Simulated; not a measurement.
# The series with 38 electrons, Sr to Ds⁷²⁺

Aim: how levels and radii change as the nucleus grows at a fixed number of electrons, each ion in its NIST ground configuration.

Program: a radial shooting solver on a logarithmic mesh, Libxc functionals. Level of theory: Dirac Kohn-Sham, PBE, spin-unpolarised, spherical densities, finite nucleus; open shells are shared between the two j in proportion to 2j + 1. These are calculated values, not measurements, unless marked.

**1. What is computed**

```
electrons     : 38
ions          : Sr, Pd⁸⁺, Xe¹⁶⁺, Sm²⁴⁺, Yb³²⁺, Pt⁴⁰⁺, Rn⁴⁸⁺, Pu⁵⁶⁺, No⁶⁴⁺, Ds⁷²⁺
configuration : NIST ground configuration of each
```

**2. Sr, [Kr] 5s2**

The run's settings:

```text
Z 38
configuration [Kr] 5s2
relativity Dirac
functional pbe,pbe
spin unpolarised
j_filling average
nucleus finite rms 4.224 fm
c 137.035999084
```

**3. Pd⁸⁺, [Kr] 4d2**

The run's settings:

```text
Z 46
configuration [Kr] 4d2 5s0 5p0
relativity Dirac
functional pbe,pbe
spin unpolarised
j_filling average
nucleus finite rms 4.5318 fm
c 137.035999084
```

**4. Xe¹⁶⁺, [Kr] 4d2**

The run's settings:

```text
Z 54
configuration [Kr] 4d2 5s0 5p0
relativity Dirac
functional pbe,pbe
spin unpolarised
j_filling average
nucleus finite rms 4.7859 fm
c 137.035999084
```

**5. Sm²⁴⁺, [Kr] 4d2**

The run's settings:

```text
Z 62
configuration [Kr] 4d2 5s0 5p0
relativity Dirac
functional pbe,pbe
spin unpolarised
j_filling average
nucleus finite rms 5.0819 fm
c 137.035999084
```

**6. Yb³²⁺, [Kr] 4d2**

The run's settings:

```text
Z 70
configuration [Kr] 4d2 5s0 5p0
relativity Dirac
functional pbe,pbe
spin unpolarised
j_filling average
nucleus finite rms 5.3108 fm
c 137.035999084
```

**7. Pt⁴⁰⁺, [Kr] 4d2**

The run's settings:

```text
Z 78
configuration [Kr] 4d2 5s0 5p0
relativity Dirac
functional pbe,pbe
spin unpolarised
j_filling average
nucleus finite rms 5.427 fm
c 137.035999084
```

**8. Rn⁴⁸⁺, [Kr] 4d2**

The run's settings:

```text
Z 86
configuration [Kr] 4d2 5s0 5p0
relativity Dirac
functional pbe,pbe
spin unpolarised
j_filling average
nucleus finite rms 5.6915 fm
c 137.035999084
```

**9. Pu⁵⁶⁺, [Kr] 4d2**

The run's settings:

```text
Z 94
configuration [Kr] 4d2 5s0 5p0
relativity Dirac
functional pbe,pbe
spin unpolarised
j_filling average
nucleus finite rms 5.8948 fm
c 137.035999084
```

**10. No⁶⁴⁺, [Kr] 4d2**

The run's settings:

```text
Z 102
configuration [Kr] 4d2 5s0 5p0
relativity Dirac
functional pbe,pbe
spin unpolarised
j_filling average
nucleus finite rms 5.8989 fm
c 137.035999084
```

**11. Ds⁷²⁺, [Kr] 4d2**

The run's settings:

```text
Z 110
configuration [Kr] 4d2 5s0 5p0
relativity Dirac
functional pbe,pbe
spin unpolarised
j_filling average
nucleus finite rms 6.0522 fm
c 137.035999084
```

**Question.** What will these runs give? Wanted: for each run, ion; E; ε(3d5/2); ε(4s1/2); ε(4p1/2); ε(4p3/2); ε(5s1/2, empty in some); <r>(4p3/2).

**Answer**, as computed:

```csv
ion,E (hartree),ε(3d5/2) (eV),ε(4s1/2) (eV),ε(4p1/2) (eV),ε(4p3/2) (eV),"ε(5s1/2, empty in some) (eV)",<r>(4p3/2) (bohr)
Sr,-3179.76593,-127.21,-40.883,-23.603,-22.443,-3.526,1.579
Pd⁸⁺,-5029.08823,-470.09,-221.86,-188.87,-183.59,-94.438,0.9686
Xe¹⁶⁺,-7353.86578,-1026.0,-537.63,-487.54,-472.47,-270.50,0.7070
Sm²⁴⁺,-10175.7502,-1778.3,-978.47,-910.30,-876.23,-525.11,0.5596
Yb³²⁺,-13525.5165,-2724.4,-1549.2,-1461.8,-1394.4,-859.97,0.4635
Pt⁴⁰⁺,-17444.5876,-3863.5,-2258.4,-2150.1,-2028.2,-1278.9,0.3953
Rn⁴⁸⁺,-21988.4566,-5195.0,-3118.1,-2987.3,-2779.4,-1787.7,0.3442
Pu⁵⁶⁺,-27233.9770,-6719.0,-4145.2,-3989.9,-3650.5,-2394.3,0.3044
No⁶⁴⁺,-33291.6322,-8435.2,-5363.6,-5182.3,-4644.3,-3110.0,0.2724
Ds⁷²⁺,-40318.9986,-10343.1,-6807.1,-6601.0,-5764.2,-3950.5,0.2460
```

From Sr to Ds⁷²⁺ the 4p3/2 level deepens by a factor 257 and shrinks by a factor 6.42. The order of these tabulated levels, which need not hold every outer shell, does not change along the series.

Run times: 10 timed runs behind this took 0.11 to 0.12 s of wall time each (median 0.11 s), on one thread (processor not recorded).
